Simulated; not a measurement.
# I: further runs on a relaxed guess

Aim: for this structure of I, compute bands, density of states and charges, tighten the relaxation, test it by its phonons and repeat the electronic structure at other levels of theory.

Program: an electronic-structure code. Level of theory: DFT PBE, scalar-relativistic, plane waves, PAW, unless a step names another level. These are calculated values, not measurements.

2 further runs of the same task are left out: 1 that didn't finish, 1 set aside as unsound or not needed.

**1. The system as given**

It takes space group P4/mmm (No. 123, tetragonal). Conventional cell: a = 3.238 Å, b = 3.238 Å, c = 23.800 Å, α = 90.00°, β = 90.00°, γ = 90.00°. I (site symmetry 4/mmm) is surrounded by 4 I at 3.24 Å.

Structure file:

```
I
1.0
     2.28963   -2.28963    0.00000
     2.28963    2.28963    0.00000
     0.00000    0.00000   23.80000
I
1
Direct
  0.00000 0.00000 0.29412
```

It is the end of an earlier relaxation with the same method, from a generated guess; it needn't be the stable form of this composition. At a tolerance of 0.05 Å it has layer group p4/mmm (No. 61); it has 10.48 Å²/atom, an uncorrected energy of +0.11 eV/atom over the standard state.

Only a and b are periodic; c spans vacuum, so the box's volume, pressure and space group aren't properties of the sheet.

**2. Bands, states and charges**

Input file input.yaml:

```yaml
crystal:
  lattice:
    - [2.2896342672, -2.2896342672, 0.0]
    - [2.2896342672, 2.2896342672, 0.0]
    - [0.0, 0.0, 23.8]
  atoms:
    - { symbol: I, position: [0.0, 0.0, 0.2941176471] }
  periodic: [true, true, false]
basis:
  ecutwfc: 420
kpoints:
  mp_grid: { grid: [18, 18, 1] }
  band_path:
    path: [[0.0, 0.0, 0.0], [0.0, 0.5, 0.0], [0.5, 0.5, 0.0], [0.0, 0.0, 0.0]]
    npoints: 14
hamiltonian:
  xc: pbe
scf:
  occupations: { method: gaussian, width: 0.1 }
  n_extra_bands: 6
output:
  forces: true
  stress: true
  eigenvalues: true
  populations: true
  dos: { projected: true, de: 0.02, nscf_kmesh: { grid: [22, 22, 1] } }
  bader: true
  write_density: true
  write_potential: true
  elf: true
  volumetric_format: npy
```

Run with:

```console
$ dft run input.yaml --threads 1 --pin off --max-ram 2048MiB --backend cpu --events-out ev --progress --plain --runs-dir out
```

Output:

```text
Warning: RAYON_NUM_THREADS=1 ignored (pool sized by the plan → 1); use --threads N
scf.n_extra_bands = 6 over 9 filled bands (N_el = 17.0): the run solves 15 bands
Engine: dft, aarch64-unknown-linux-gnu
Pseudopotentials: kind: paw
Pseudopotential: I, paw, valence charge 17, recommended cutoff 420 eV (normal), I.paw
Functional definition: PBE
  parameter kappa = 0.804
  parameter beta = 0.06672455060314922
  exchange = pbe_x(kappa = kappa, mu = beta*pi^2/3)
  correlation = pbe_c(beta = beta)
Crystal: 1 atoms, lattice volume = 249.539 Å³
Basis set: ecut = 420 eV, 4927 PW (Γ), exchange–correlation on 48×48×320 points (8 copies of the dense FFT grid, shifted against one another)
Bands: 15, of which v1, the nominal top of the filled ones, is band 9 counted from 1 (8 counted from 0)
Symmetry: 16 space group operations
Space group: P4/mmm (ITA 123), of the structure as read, at distance tolerance 6.3e-5 Å
k-points: 55 of 324
Non-local potential: I, projectors of the file, l = 0: 2, l = 1: 2, l = 2: 2, l = 3: 2
PAW form: soft (Blöchl's): semilocal exchange-correlation on the pseudo side does not see the compensation charge
PAW one-centre angular grid: I, 590 points (default); XC on 64 Gauss nodes
Initial density: superposition of atomic densities (neutral atoms: chi_scale 0, normalization atom), corrected by the library's trained network
Initial wavefunctions: pseudopotential atomic-orbital guess
Functional: x = pbe(κ = 0.804, μ = 0.2195149727645171), c = pbe(β = 0.06672455060314922)
SCF iter   1: F=—  HF=-7512.796356 eV  |F-HF|=—  |Δ(HF+E_count)|=         —  Δρ=2.63e-4  dr2=2.55e-4  ethr=1.77e-3  ⟨swp⟩=12.0  Hψ=7593  notcnv=0  defer=1
preconditioner: auto → LDOS  [metal: Δε(μ)=0.057 eV  Ē_g=12.266 eV  σ=0.100 eV  W_gap=0.31  n_scr=12 (ndim 8)  ℏωp=6.2 eV  f_vac=0.805  D(μ)=0.75/eV (n_scr^D=4)  β→1.0]
SCF iter   2: F=—  HF=-7512.798196 eV  |F-HF|=—  |Δ(HF+E_count)|=   1.84e-3  Δρ=2.26e-4  dr2=9.46e-5  ethr=1.50e-6  ⟨swp⟩=4.3  Hψ=2593  notcnv=0  defer=100
SCF iter   3: F=—  HF=-7512.798142 eV  |F-HF|=—  |Δ(HF+E_count)|=   5.35e-5  Δρ=4.97e-5  dr2=5.61e-6  ethr=5.57e-7  ⟨swp⟩=2.5  Hψ=1355  notcnv=0  defer=100
SCF iter   4: F=—  HF=-7512.798144 eV  |F-HF|=—  |Δ(HF+E_count)|=   1.58e-6  Δρ=1.00e-5  dr2=2.74e-7  ethr=3.30e-8  ⟨swp⟩=3.0  Hψ=1487  notcnv=0  defer=100
iter 5 did not close the SCF: its close was put off for the readings that it lacked (scf_convergence_deferred on its scf_iter line)
SCF iter   5: F=-7512.798144 eV  HF=-7512.798144 eV  |F-HF|=6.63e-8  |Δ(HF+E_count)|=   6.52e-7  Δρ=2.34e-6  dr2=1.31e-8  ethr=1.61e-9  ⟨swp⟩=4.0  Hψ=1570  notcnv=0  defer=100
SCF iter   6: F=-7512.798144 eV  HF=-7512.798144 eV  |F-HF|=7.44e-9  |Δ(HF+E_count)|=   6.12e-8  Δρ=5.18e-7  dr2=6.45e-10  ethr=7.71e-11  ⟨swp⟩=22.0  Hψ=7993  notcnv=0
SCF 1 converged in 6 iterations: F = -7512.798144 eV  dr2 = 6.45e-10
NSCF: frozen V_eff on 43 k-points
NSCF: frozen V_eff on 78 k-points
SCF converged after 6 iterations
Free energy (F): -7512.798144 eV
Harris-Foulkes:  -7512.798144 eV  (|F-HF|=7.44e-9)
Internal energy: -7512.794418 eV  (E = F + TS)
E sigma→0 (E₀):  -7512.796281 eV
Entropy (-TS):   -0.003726 eV (-3.726 meV/atom)
Fermi energy:    -5.625606 eV
--- Per-component energies (eV) ---
  E_band       = -582.217720
  E_kinetic    = 188.047966
  E_local      = -15022.020492  (includes V_loc(G=0)·N_el)
  E_nonlocal   = -92.348424
  E_hartree    = 7442.446110
  E_xc         = -127.643244
  E_vxc        = -127.926000  (∫ρ·V_xc dr)
  E_paw        = -4814.130443  (= ΣΔE_a)
  E_vpaw       = -412.864724  (= ΣTr[D̂ρ^β])
  E_aug_tail   = -0.000010  (compensation charges beyond the density's cutoff)
  E_ewald      = 4912.854120
  E_smearing   = -0.003726  (= −TS)
  E_closure    = 0.000000  (closes the sum)
  Σ components = -7512.798144   (vs F -7512.798144, Δ=0.00e0)
--- Forces (eV/Å), atoms counted from 1 ---
  atom   1  I     -0.00000000    -0.00000000     0.00000000
  max |Σ_I F_I| component: 2.52e-29 eV/Å
--- 2D stress c σ (N/m, compression-positive) ---
        0.000241      -0.000000       0.000000
       -0.000000       0.000241       0.000000
        0.000000       0.000000       0.000000
  P = ½ c Tr σ = 0.0002 N/m
--- Band table (eV; the first three rows and the last of 55) ---
  k-point 0: bands = ["-50.8126", "-50.7924", "-50.5861", "-50.5861", "-50.5261", "-19.1780", "-8.5369", "-4.7440", "-4.7440", "-1.1716 (-1.1718°)", "-0.2047 (-0.2230°)", "0.5150", "0.8693", "1.7744", "1.8761"]
  k-point 1: bands = ["-50.8120", "-50.7925", "-50.5863", "-50.5861", "-50.5259", "-19.1481", "-8.5062", "-5.0535", "-4.7192", "-1.1239 (-1.1241°)", "-0.1640 (-0.1820°)", "0.5601", "0.9103", "1.8947", "1.9726"]
  k-point 2: bands = ["-50.8104", "-50.7930", "-50.5868", "-50.5861", "-50.5253", "-19.0601", "-8.4157", "-5.8142", "-4.6467", "-0.9871 (-0.9874°)", "-0.0436 (-0.0603°)", "0.6935", "1.0320", "2.0273", "2.1613"]
  k-point 54: bands = ["-50.8044", "-50.7746", "-50.5917", "-50.5917", "-50.5124", "-16.5910", "-9.3901", "-9.3901", "-6.0567", "-1.4286", "2.0791", "2.0791", "4.4342", "5.0018", "5.9458"]
  ° read free of the cell's end (the report's vacuum.weakly_bound_levels)
--- Löwdin populations: 1 site ---
  site symbol       q [e]
     0      I     16.9686
  spilling = 0.001845 (of n_electrons = 17.000000)
--- Bader charges: 1 site ---
  site symbol  charge [e]  shift [e]
     0      I      0.0000     0.0000
  estimated error of the sums over rays = 3.8e-4 e
```

Wall time 29 s (1 thread of Arm Neoverse V2, shared host); peak memory 0.52 GiB.

Per atom:

| atom | Löwdin electrons | Bader charge (e) | Bader volume (Å³) |
| --- | --- | --- | --- |
| I1 | 16.97 | +0.00 | 43.4 |

From bands.tsv, the levels nearest the Fermi level at the path's corners, in eV from the Fermi level:

| point | band 7 | band 8 | band 9 | band 10 | band 11 | band 12 |
| --- | --- | --- | --- | --- | --- | --- |
| Γ | -2.91 | 0.88 | 0.88 | 4.45 | 5.42 | 6.14 |
| X | -4.96 | -1.60 | 1.84 | 5.35 | 7.65 | 8.30 |
| M | -3.76 | -3.76 | -0.43 | 4.20 | 7.71 | 7.71 |
| Γ | -2.91 | 0.88 | 0.88 | 4.45 | 5.42 | 6.14 |

Counts of states by energy window (eV from the Fermi level), total and by projection:

```csv
from,to,total,I 5p
-5,-4,0.72,0.72
-4,-3,0.81,0.79
-3,-2,1.28,1.26
-2,-1,1.48,1.46
-1,0,0.69,0.67
0,1,0.66,0.65
1,2,0.32,0.32
2,3,0.00,0.00
3,4,0.00,0.00
4,5,0.43,0.00
5,6,1.53,0.00
```

A further 12 or so states lie below the table's range.

Density in a lattice plane of the grid's cell (edges 3.24 and 23.80 Å, at 0.000 of the third edge), which holds I.

Ten even steps from '0' (0.00 e/Å³) to '9' (17.53 e/Å³):
```
000000
000000
000000
000000
000000
000000
000000
000000
000000
000000
000000
000000
000000
920002
000000
000000
000000
000000
000000
000000
```
Columns run along the first of these edges and rows up along the second, over one cell in 6 and 20 even steps from the bottom left corner. Atoms in the plane (fractional): I at (0.00, 0.29).

ELF in the same plane.

Values, 12 rows by 6 columns:
```
0.00 0.00 0.00 0.00 0.00 0.00
0.00 0.00 0.00 0.00 0.00 0.00
0.00 0.00 0.00 0.00 0.00 0.00
0.00 0.00 0.00 0.00 0.00 0.00
0.00 0.00 0.00 0.00 0.00 0.00
0.00 0.00 0.00 0.00 0.00 0.00
0.10 0.05 0.01 0.00 0.01 0.05
0.72 0.75 0.64 0.18 0.64 0.75
0.77 0.79 0.61 0.15 0.61 0.79
0.06 0.03 0.00 0.00 0.00 0.03
0.00 0.00 0.00 0.00 0.00 0.00
0.00 0.00 0.00 0.00 0.00 0.00
```
Columns run along the first of these edges and rows up along the second, over one cell in 6 and 12 even steps from the bottom left corner. Atoms in the plane (fractional): I at (0.00, 0.29).

Both are smooth fields of the valence electrons: close to the nuclei they are not physical.

Maxima of ELF outside the ion cores: 0.87 beside I, off the lines to its neighbours, 1.4 Å from I.

**3. A further run, with the input changed**

Input file input.yaml:

```yaml
crystal:
  lattice:
    - [4.32678163, -4.32678163, 0.0]
    - [4.32678163, 4.32678163, 0.0]
    - [0.0, 0.0, 44.97548118]
  atoms:
    - { symbol: I, position: [0.0, 0.0, 0.2941176471] }
  periodic: [true, true, false]
basis:
  ecutwfc: 420
kpoints:
  mp_grid: { grid: [18, 18, 1] }
hamiltonian:
  xc: pbe
scf:
  occupations: { method: gaussian, width: 0.1 }
  max_iter: 100
output:
  forces: true
  eigenvalues: true
  stress: true
```

Run with:

```console
$ dft run input.yaml --threads 1 --pin off --max-ram 2048MiB --backend cpu --events-out ev --progress --plain --runs-dir out
```

Output (excerpt; [...] marks lines left out):

```text
Warning: RAYON_NUM_THREADS=1 ignored (pool sized by the plan → 1); use --threads N
[...]
[... 3 set-up lines as earlier in the session ...]
[...]
Crystal: 1 atoms, lattice volume = 1683.975 Å³
Basis set: ecut = 420 eV, 32939 PW (Γ), exchange–correlation on 90×90×640 points (8 copies of the dense FFT grid, shifted against one another)
[...]
--- 2D stress c σ (N/m, compression-positive) ---
       -0.041110      -0.000000       0.000000
        0.000000      -0.041110       0.000000
        0.000000       0.000000       0.000000
  P = ½ c Tr σ = -0.0411 N/m
--- Band table (eV; the first three rows and the last of 55) ---
  k-point 0: bands = ["-50.2937", "-50.2937", "-50.2885", "-50.2885", "-50.2867", "-17.4283", "-7.1112", "-7.0590", "-7.0590", "-1.2234 (-1.2234°)", "-0.1560 (-0.1563°)", "0.0581", "0.1345"]
[...]
  ° read free of the cell's end (the report's vacuum.weakly_bound_levels)
```

It took 74 s on 1 thread of Arm Neoverse V2, shared host; peak memory 1.7 GiB.

**4. A look at that input**

The program finished normally. Convergence says nothing about whether the input makes sense.

The structure is inflated by the factor 1.89 between bohr and ångström. The shortest distance in the input is 6.12 Å.

Remedy: convert the lengths to the unit that the input reads.

| run | ending | energy change | gap (eV) | force (eV/Å) | cycles | time |
| --- | --- | --- | --- | --- | --- | --- |
| step 2 | converged | 0 | 0.00 | 0.00 | 6 | 29 s |
| altered | converged | +1.28 eV/atom | 0.00 | 0.00 | 7 | 74 s |

Changing the structure moves the energy by +1.28 eV/atom.

(Continued in part 2 of 4.)
